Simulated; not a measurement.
**SnAs: varying the input**

The task: vary one input for SnAs at random, run each variation, and where one fails, undo its changes one group at a time.

Program: an electronic-structure code. Level of theory: DFT PBE, scalar-relativistic, plane waves, PAW for the reference; the trials change it, as their inputs show. These are calculated values, not measurements.

## 1. Starting point

Symmetry: Fm-3m, No. 225, cubic system. Conventional cell: a = 5.681 Å, b = 5.681 Å, c = 5.681 Å, α = 90.00°, β = 90.00°, γ = 90.00°. Sn (site symmetry m-3m) is surrounded by 6 As at 2.84 Å. As (site symmetry m-3m) is surrounded by 6 Sn at 2.84 Å.

As a file:

```xyz
2
Lattice="0.0000 2.8405 2.8405 2.8405 0.0000 2.8405 2.8405 2.8405 0.0000" Properties=species:S:1:pos:R:3 pbc="T T T"
Sn    0.0000    0.0000    0.0000
As    2.8405    2.8405    2.8405
```

Source of the structure: the Crystallography Open Database. It is taken as it stands there.

## 2. The reference input

input.yaml

```yaml
crystal:
  lattice:
    - [0.0, 2.8405, 2.8405]
    - [2.8405, 0.0, 2.8405]
    - [2.8405, 2.8405, 0.0]
  atoms:
    - { symbol: Sn, position: [0.0, 0.0, 0.0] }
    - { symbol: As, position: [0.5, 0.5, 0.5] }
basis:
  ecutwfc: 420
kpoints:
  mp_grid: { grid: [8, 8, 8] }
hamiltonian:
  xc: pbe
scf:
  occupations: { method: gaussian, width: 0.1 }
output:
  forces: true
  stress: true
  eigenvalues: true
```

It was run beforehand and gave: -5440.1943 eV/atom at zero smearing, pressure 4.86 GPa, largest force 0.000 eV/Å, no gap on the mesh, in 6 SCF cycles and 2.9 s.

These settings were drawn at random to show what each does; none of the numbers is a converged property of the crystal. Energies are extrapolated to zero smearing. Many trials also carry a cap on SCF cycles, which stays when other changes are undone.

## 3. Trial 1

input.yaml

```yaml
crystal:
  lattice:
    - [0.0, 2.8405, 2.8405]
    - [2.8405, 0.0, 2.8405]
    - [2.8405, 2.8405, 0.0]
  atoms:
    - { symbol: Sn, position: [-0.5706450555, 0.327446061, 0.0773700213], spin: -24.0 }
    - { symbol: As, position: [0.0456572771, 0.8671137108, 0.5892982086] }
basis:
  ecutwfc: 420
kpoints:
  mp_grid: { grid: [4, 1, 2] }
hamiltonian:
  xc: pbe
scf:
  occupations: { method: cold, width: 0.017 }
  lower_state_search: "off"
  max_iter: 53
output:
  forces: true
  stress: true
  eigenvalues: true
  populations: true
magnetization:
  spin_polarized: true
```

Command:

```
> dft run input.yaml --threads 1 --pin off --max-ram 1331MiB --backend cpu --events-out ev --progress --plain --runs-dir out
```

What it wrote (excerpt; [...] marks lines left out):

```text
Warning: RAYON_NUM_THREADS=1 ignored (pool sized by the plan → 1); use --threads N
[...]
Pseudopotentials: kind: paw
Pseudopotential: Sn, paw, valence charge 14, recommended cutoff 420 eV (normal), Sn.paw
Pseudopotential: As, paw, valence charge 15, recommended cutoff 420 eV (normal), As.paw
Functional definition: PBE
[...]
Crystal: 2 atoms, lattice volume = 45.837 Å³
Basis set: ecut = 420 eV, 893 PW (Γ), exchange–correlation on 54×54×54 points (8 copies of the dense FFT grid, shifted against one another)
Bands: 32, of which v1, the nominal top of the filled ones, is band 15 counted from 1 (14 counted from 0)
Symmetry: 1 space group operations
Space group: P1 (ITA 1), of the structure as read, at distance tolerance 3.6e-5 Å
Magnetic group: BNS 1.1 (UNI 1), of the structure as read, at distance tolerance 3.6e-5 Å
k-points: 6 of 8 (time reversal used)
[...]
Starting moments: Σ|m| = 24 μB on 1 of 2 sites
[...]
SCF iter   1: F=—  HF=-10854.018165 eV  |F-HF|=—  |Δ(HF+E_count)|=         —  Δρ=5.18e-1 (↑5.15e-1 ↓5.18e-1)  dr2=1.98e0  dr2_m=1.12e2  M=-0.750 μB ∫|m|=1.143 μB  β_m=0.30  ethr=3.10e-3  ⟨swp⟩=8.9  Hψ=2120  notcnv=0
[...]
spin-set hold released at iteration 7 (site moments contracting): the magnetisation degrees of freedom join the quasi-Newton model from the next iteration; the mixer history was flushed
[...]
SCF iter  17: F=-10876.912130 eV  HF=-10876.912130 eV  |F-HF|=1.82e-11  |Δ(HF+E_count)|=  8.37e-11  S|Δr|=    0.00e0  Δρ=2.12e-7 (↑2.12e-7 ↓1.32e-7)  dr2=1.38e-11  dr2_m=8.58e-12  M=0.000 μB ∫|m|=0.000 μB  ethr=1.00e-12  ⟨swp⟩=1.0  Hψ=895  notcnv=0
WARN: the starting moments were not kept: the SCF closed with an absolute magnetisation of 4.3e-6 μB, where they sum to 24 μB in size (1 site). That is at most 0.1 of that sum. Measured as dr2_m measures the in/out step, that magnetisation stands 1.7e-12 eV from none, at or under the [...]
this state was not tested for a lower state beside it, because cold or Methfessel-Paxton smearing, or corrected tetrahedra, fill the levels in a way that the test cannot read (fill_not_monotonic; see scf.lower_state_search)
SCF converged after 17 iterations
Magnetization: 0.0000 μB (14.5000 up, 14.5000 down)
Absolute magnetization: 0.0000 μB (∫|ρ↑−ρ↓|, with the PAW one-centre terms)
Spin contamination: 0.0000 ħ² per cell (⟨S²⟩ above its minimum at these occupations)
Per-site moments (μB) at R_I (Å): [(-5.682028366821701e-9, 1.002128694020337), (-4.3773654339933876e-9, 1.002128694020337)]
Free energy (F): -10876.912130 eV
[...]
E sigma→0 (E₀):  -10876.912130 eV
Fermi energy:    11.699649 eV
Step filling:    the computed levels leave a gap of 0.8282 eV = 48.7 smearing widths at the electron count; against every level under it full and every level over it empty, smearing changes F+E_penalty+E_count by +1.31e-262 meV and its σ→0 estimate by -2.21e-258 meV
[...]
--- Forces (eV/Å), atoms counted from 1 ---
  atom   1  Sn    -0.78124719     1.01760716     2.06680546
  atom   2  As     0.78124801    -1.01760654    -2.06680498
[...]
--- Stress (GPa, compression-positive) ---
       26.028440       1.572387      15.915490
        1.572387       9.842831      -0.550316
       15.915490      -0.550316      42.062908
  P = ⅓ Tr σ = 25.9781 GPa (259.781 kbar)
--- Band table (eV; the first three rows and the last of 12) ---
[...]
--- Löwdin populations: 2 sites ---
  site symbol       q [e]    m [muB]
     0     Sn     13.4666    -0.0000
     1     As     15.4623     0.0000
  spilling = 0.002450 (of n_electrons = 29.000000)
```

It took 12 s on 1 thread of an Arm CPU, shared host; peak memory 0.29 GiB.

The run converges in 17 SCF iterations on 6 irreducible k-points: energy 1.74 eV per atom above the reference, pressure 25.98 GPa, largest force 2.433 eV/Å, gap between the k-points 0.83 eV, cell moment 0.00 μB. It warns that the count of filled bands differs between k-points; that the starting moments were lost; that the state wasn't tested for a lower one.

## 4. Trial 2

input.yaml

```yaml
crystal:
  lattice:
    - [0.0, 2.9931150743, 2.9931150743]
    - [2.9931150743, 0.0, 2.9931150743]
    - [2.9931150743, 2.9931150743, 0.0]
  atoms:
    - { symbol: Sn, position: [0.0, 0.0, 0.0], spin: 1.0 }
    - { symbol: As, position: [0.5, 0.5, 0.5] }
basis:
  ecutwfc: 280
kpoints:
  mp_grid: { grid: [4, 4, 4], shift: [0, 0, 0.5] }
hamiltonian:
  xc: pbe
scf:
  occupations: { method: gaussian, width: 0.1 }
  lower_state_search: "off"
  mixing: { algorithm: anderson, preconditioner: none }
  max_iter: 90
output:
  forces: true
  stress: true
  eigenvalues: true
  populations: true
magnetization:
  spin_polarized: true
```

Command:

```
> dft run input.yaml --threads 1 --pin off --max-ram 1331MiB --backend cpu --events-out ev --progress --plain --runs-dir out
```

What it wrote (excerpt; [...] marks lines left out):

```text
Warning: basis.ecutwfc = 280 eV is below the records' recommended 420 eV, and the density's cutoff is lower with it unless basis.ecutrho_ratio is high enough to keep the records' density cutoff: compare with a run at a higher cutoff
Warning: crystal.symmetry: narrowed to the stabiliser of the k-point mesh — unitary ops 48 → 12; excluded 36 operations that carry a point of the 4×4×4 mesh (shift [0, 0, 0.5]) off the mesh (the run samples exactly the mesh kpoints.mp_grid names, as under crystal.symmetry.detect: false, [...]
Warning: RAYON_NUM_THREADS=1 ignored (pool sized by the plan → 1); use --threads N
[...]
Pseudopotentials: kind: paw
Pseudopotential: Sn, paw, valence charge 14, recommended cutoff 420 eV (normal), Sn.paw
Pseudopotential: As, paw, valence charge 15, recommended cutoff 420 eV (normal), As.paw
Functional definition: PBE
[...]
Crystal: 2 atoms, lattice volume = 53.629 Å³
Basis set: ecut = 280 eV, 537 PW (Γ), exchange–correlation on 48×48×48 points (8 copies of the dense FFT grid, shifted against one another)
Bands: 19, of which v1, the nominal top of the filled ones, is band 15 counted from 1 (14 counted from 0)
Symmetry: 12 space group operations
k-points: 10 of 64
[...]
Starting moments: Σ|m| = 1 μB on 1 of 2 sites
[...]
WARN: the starting moments were not kept: the SCF closed with an absolute magnetisation of 2.6e-6 μB, where they sum to 1 μB in size (1 site). That is at most 0.1 of that sum. Measured as dr2_m measures the in/out step, that magnetisation stands 5.2e-13 eV from none, at or under the [...]
SCF converged after 15 iterations
Magnetization: -0.0000 μB (14.5000 up, 14.5000 down)
Absolute magnetization: 0.0000 μB (∫|ρ↑−ρ↓|, with the PAW one-centre terms)
Spin contamination: 0.0000 ħ² per cell (⟨S²⟩ above its minimum at these occupations)
Per-site moments (μB) at R_I (Å): [(4.162277006159487e-8, 1.23465996814875), (-7.001959188481543e-7, 1.23465996814875)]
Free energy (F): -10880.064856 eV
[...]
E sigma→0 (E₀):  -10880.061464 eV
Entropy (-TS):   -0.006785 eV (-3.393 meV/atom)
Fermi energy:    8.878281 eV
[...]
--- Forces (eV/Å), atoms counted from 1 ---
  atom   1  Sn    -0.00000000    -0.00000000    -0.00000000
  atom   2  As     0.00000000     0.00000000     0.00000000
[...]
--- Stress (GPa, compression-positive) ---
       -4.268548      -1.728532       1.728532
       -1.728532      -4.268548       1.728532
        1.728532       1.728532      -4.268548
  P = ⅓ Tr σ = -4.2685 GPa (-42.685 kbar)
--- Band table (eV; the first three rows and the last of 20) ---
  k-point 0 ↑: bands = ["-26.5955", "-26.5947", "-26.5947", "-26.5791", "-26.5791", "-12.5251", "-12.5212", "-12.5212", "-12.5033", "-12.5033", "-2.9599", "4.7530", "8.1974", "8.1974", "8.6978", "13.1860", "13.1860", "13.1991", "15.1121"]
[...]
--- Löwdin populations: 2 sites ---
  site symbol       q [e]    m [muB]
     0     Sn     13.6551    -0.0000
     1     As     15.2920    -0.0000
  spilling = 0.001824 (of n_electrons = 29.000000)
```

Wall time 9 s (1 thread of an Arm CPU, shared host); peak memory 0.27 GiB.

The run converges in 15 SCF iterations on 10 irreducible k-points: energy 164 meV per atom above the reference, pressure -4.27 GPa, no gap on the mesh, cell moment 0.00 μB. It warns that the cutoff lies under the recommended one; that the starting moments were lost; that the state wasn't tested for a lower one; that the mesh lowers the symmetry.

## 5. Trial 3

input.yaml

```yaml
crystal:
  lattice:
    - [0.0, 2.8405, 2.8405]
    - [2.8405, 0.0, 2.8405]
    - [2.8405, 2.8405, 0.0]
  atoms:
    - { symbol: Sn, position: [0.0, 0.0, 0.0] }
    - { symbol: As, position: [0.5, 0.5, 0.5], spin: 4.0 }
basis:
  ecutwfc: 420
kpoints:
  mp_grid: { grid: [3, 1, 3] }
hamiltonian:
  xc: pbe
scf:
  occupations: { method: tetrahedron_uncorrected }
  lower_state_search: "off"
  n_extra_bands: 5
  max_iter: 60
output:
  forces: true
  stress: true
  eigenvalues: true
  populations: true
  force: true
magnetization:
  spin_polarized: true
  magnetic_field: 1
```

Command:

```
> dft run input.yaml --threads 1 --pin off --max-ram 1331MiB --backend cpu --events-out ev --progress --plain --runs-dir out
```

What it wrote:

```text
Error: YAML parse error: error: line 25 column 3: unknown field `force`, expected one of write_density, write_potential, write_potential_components, volumetric_format, write_bands, fatbands, populations, hubbard, elf, band_densities, bader, dos, optics, efg, charged_corrections, wannier, polarization, topological_invariants, transmission, current_voltage, crpa, pair_interaction, rpa_energy, embedding, core_levels, xc_energy_on_converged_density, boltztrap, local_orbitals, orbitals, eigenstates, states_by_energy, atomic_orbital_hamiltonian, active_space, given_orbital_levels, support_matrices, forces, stress, cutoff_correction, eigenvalues, band_residual_tolerance, publish_guard_bands
  --> <input>:25:3
   |
23 |   eigenvalues: true
24 |   populations: true
25 |   force: true
   |   ^ unknown field `force`, expected one of write_density, write_potential, write_potential_components, volumetric_format, write_bands, fatbands, populations, hubbard, elf, band_densities, bader, dos, optics, efg, charged_corrections, wannier, polarization, topological_invariants, transmission, current_voltage, crpa, pair_interaction, rpa_energy, embedding, core_levels, xc_energy_on_converged_density, boltztrap, local_orbitals, orbitals, eigenstates, states_by_energy, atomic_orbital_hamiltonian, active_space, given_orbital_levels, support_matrices, forces, stress, cutoff_correction, eigenvalues, band_residual_tolerance, publish_guard_bands
26 | magnetization:
27 |   spin_polarized: true
   |
```

It took 0.05 s on 1 thread, shared host; peak memory 0.05 GiB.

The program refuses the input.

## 6. Trial 3, without the unknown key

Edit input.yaml of step 5 so:

```diff
@@ -24,3 +24,2 @@
   populations: true
-  force: true
 magnetization:
```

Command:

```
> dft run input.yaml --threads 1 --pin off --max-ram 1331MiB --backend cpu --events-out ev --progress --plain --runs-dir out
```

What it wrote (excerpt; [...] marks lines left out):

```text
Warning: crystal.symmetry: narrowed to the stabiliser of the k-point mesh — unitary ops 48 → 8; excluded 40 operations that carry a point of the 3×1×3 mesh (shift [0, 0, 0]) off the mesh (the run samples exactly the mesh kpoints.mp_grid names, as under crystal.symmetry.detect: false, and [...]
Warning: the band count 20 (scf.n_extra_bands) hosts the net moment |M| = 4.0000 μB (N_el = 29) but caps the reachable moment at 2·n_bands − N_el = 11.0000 μB, below the 21 bands that the automatic rule leaves for it — a moment growing past the seed, or the majority channel's smearing [...]
Warning: RAYON_NUM_THREADS=1 ignored (pool sized by the plan → 1); use --threads N
scf.n_extra_bands = 5 over 15 filled bands (N_el = 29.0): the run solves 20 bands
[...]
Pseudopotentials: kind: paw
Pseudopotential: Sn, paw, valence charge 14, recommended cutoff 420 eV (normal), Sn.paw
Pseudopotential: As, paw, valence charge 15, recommended cutoff 420 eV (normal), As.paw
Functional definition: PBE
[...]
Crystal: 2 atoms, lattice volume = 45.837 Å³
Basis set: ecut = 420 eV, 893 PW (Γ), exchange–correlation on 54×54×54 points (8 copies of the dense FFT grid, shifted against one another)
Bands: 20, of which v1, the nominal top of the filled ones, is band 15 counted from 1 (14 counted from 0)
[...]
WARN: the starting moments were not kept: the SCF closed with an absolute magnetisation of 4.5e-5 μB, where they sum to 4 μB in size (1 site). That is at most 0.1 of that sum. Measured as dr2_m measures the in/out step, that magnetisation stands 1.4e-10 eV from none, at or under the [...]
SCF converged after 22 iterations
Magnetization: 0.0000 μB (14.5000 up, 14.5000 down)
Absolute magnetization: 0.0000 μB (∫|ρ↑−ρ↓|, with the PAW one-centre terms)
Spin contamination: 0.0000 ħ² per cell (⟨S²⟩ above its minimum at these occupations)
Per-site moments (μB) at R_I (Å): [(1.0478054271941776e-5, 1.17170625), (1.3822302497660988e-5, 1.17170625)]
Free energy (F): -10877.097433 eV
[...]
E sigma→0 (E₀):  -10877.097433 eV
Entropy (-TS):   -0.011605 eV (-5.802 meV/atom)
Fermi energy:    11.166771 eV
[...]
--- Forces (eV/Å), atoms counted from 1 ---
  atom   1  Sn    -0.00000000     0.00000000    -0.00000000
  atom   2  As     0.00000000     0.00000000     0.00000000
[...]
--- Stress (GPa, compression-positive) ---
       23.535414       0.000000      12.303349
       -0.000000       8.085918       0.000000
       12.303349       0.000000      23.535414
  P = ⅓ Tr σ = 18.3856 GPa (183.856 kbar)
--- Band table (eV; the first three rows and the last of 8) ---
  k-point 0 ↑: bands = ["-23.2761", "-23.2640", "-23.1974", "-23.1353", "-23.1284", "-10.3239", "-10.3057", "-10.2883", "-10.2654", "-10.2638", "-1.6767", "9.1627", "10.4944", "10.5851", "10.6281", "17.0668", "17.0823", "17.1106", "17.5573", "17.5747"]
[...]
--- Löwdin populations: 2 sites ---
  site symbol       q [e]    m [muB]
     0     Sn     13.4699     0.0000
     1     As     15.4536     0.0000
  spilling = 0.002640 (of n_electrons = 29.000000)
```

Run time: 8.1 s. Hardware: 1 thread of an Arm CPU, shared host; peak memory 0.27 GiB.

The run converges in 22 SCF iterations on 4 irreducible k-points: pressure 18.39 GPa, no gap on the mesh, cell moment 0.00 μB. It warns that the starting moments were lost; that the mesh lowers the symmetry.

## 7. Trial 4

Edit input.yaml of step 2 so:

```diff
@@ -11,3 +11,3 @@
 kpoints:
-  mp_grid: { grid: [8, 8, 8] }
+  mp_grid: { grid: [3, 3, 4] }
 hamiltonian:
@@ -16,2 +16,4 @@
   occupations: { method: gaussian, width: 0.1 }
+  n_extra_bands: 0
+  max_iter: 61
 output:
```

Command:

```
> dft run input.yaml --threads 1 --pin off --max-ram 1331MiB --backend cpu --events-out ev --progress --plain --runs-dir out
```

What it wrote:

```text
Error: inconsistent input (scf.n_extra_bands, scf.occupations.method): n_bands = 15 leaves no empty band above the 15 bands per channel that the deck's 29 electrons occupy, and the occupations search for the Fermi level (a smearing at a finite width, or tetrahedra): a level found among occupied bands alone can fill a metal as an insulator; raise scf.n_extra_bands until at least 16 bands are solved (omitted, it auto-derives to 19) (see scf.n_extra_bands in the input reference)
```

Run time: 0.19 s. Hardware: 1 thread, shared host; peak memory 0.07 GiB.

The program refuses the input.

## 8. Trial 4, with the band count set back

Edit input.yaml of step 7 so:

```diff
@@ -16,3 +16,2 @@
   occupations: { method: gaussian, width: 0.1 }
-  n_extra_bands: 0
   max_iter: 61
```

Command:

```
> dft run input.yaml --threads 1 --pin off --max-ram 1331MiB --backend cpu --events-out ev --progress --plain --runs-dir out
```

What it wrote (excerpt; [...] marks lines left out):

```text
Warning: crystal.symmetry: narrowed to the stabiliser of the k-point mesh — unitary ops 48 → 4; excluded 44 operations that carry a point of the 3×3×4 mesh (shift [0, 0, 0]) off the mesh (the run samples exactly the mesh kpoints.mp_grid names, as under crystal.symmetry.detect: false, and [...]
Warning: RAYON_NUM_THREADS=1 ignored (pool sized by the plan → 1); use --threads N
[...]
Pseudopotentials: kind: paw
Pseudopotential: Sn, paw, valence charge 14, recommended cutoff 420 eV (normal), Sn.paw
Pseudopotential: As, paw, valence charge 15, recommended cutoff 420 eV (normal), As.paw
Functional definition: PBE
[...]
Crystal: 2 atoms, lattice volume = 45.837 Å³
Basis set: ecut = 420 eV, 893 PW (Γ), exchange–correlation on 54×54×54 points (8 copies of the dense FFT grid, shifted against one another)
Bands: 19, of which v1, the nominal top of the filled ones, is band 15 counted from 1 (14 counted from 0)
Symmetry: 4 space group operations
k-points: 14 of 36
[...]
SCF iter   1: F=—  HF=-10880.360592 eV  |F-HF|=—  |Δ(HF+E_count)|=         —  Δρ=3.12e-3  dr2=6.27e-3  ethr=1.77e-3  ⟨swp⟩=5.6  Hψ=1267  notcnv=0
[...]
SCF iter   6: F=-10880.358050 eV  HF=-10880.358050 eV  |F-HF|=6.00e-9  |Δ(HF+E_count)|=   3.14e-8  Δρ=5.38e-6  dr2=7.67e-9  ethr=3.45e-10  ⟨swp⟩=6.6  Hψ=1197  notcnv=0
[...]
SCF converged after 6 iterations
Free energy (F): -10880.358050 eV
[...]
E sigma→0 (E₀):  -10880.355407 eV
Entropy (-TS):   -0.005285 eV (-2.642 meV/atom)
Fermi energy:    11.075504 eV
[...]
--- Forces (eV/Å), atoms counted from 1 ---
  atom   1  Sn    -0.00000000    -0.00000000     0.00000000
  atom   2  As     0.00000000     0.00000000     0.00000000
[...]
--- Stress (GPa, compression-positive) ---
        5.867144      -0.114963       3.807085
       -0.114963       5.867144       3.807085
        3.807086       3.807086       2.395583
  P = ⅓ Tr σ = 4.7100 GPa (47.100 kbar)
--- Band table (eV; the first three rows and the last of 14) ---
  k-point 0: bands = ["-23.9524", "-23.9503", "-23.9456", "-23.9274", "-23.9264", "-10.1925", "-10.1888", "-10.1888", "-10.1805", "-10.1792", "-1.8651", "8.9903", "10.3578", "10.3731", "10.3731", "17.0485", "17.0531", "17.0565", "17.4985"]
[...]
```

Wall time 4.2 s (1 thread of an Arm CPU, shared host); peak memory 0.28 GiB.

The run converges in 6 SCF iterations on 14 irreducible k-points: energy 16.6 meV per atom above the reference, pressure 4.71 GPa, no gap on the mesh. It warns that the mesh lowers the symmetry.

## 9. The trials side by side

| trial | keys drawn | first outcome | set back | last run, energy against the reference (per atom) | its CPU time |
| --- | --- | --- | --- | --- | --- |
| 1 | the structure, the k-points, the occupations, the spin settings | converged | none | 1.74 eV | 6.9 s |
| 2 | the structure, the wavefunction cutoff, the k-points, the mixing, the spin settings | converged | none | 164 meV | 3.3 s |
| 3 | the band count, the k-points, the occupations, the spin settings, an unknown key | refused | an unknown key | n/a | 3.9 s |
| 4 | the band count, the k-points | refused | the band count | 16.6 meV | 1.9 s |

Of the 4 drawn inputs in this table 2 converged at once. Energies (at zero smearing) are compared only where functional, U, dispersion, potentials, charge, fields and number of atoms are the reference's. The inputs are trials, many of them unsound on purpose. Their numbers show the effect of the settings and aren't properties of the material.
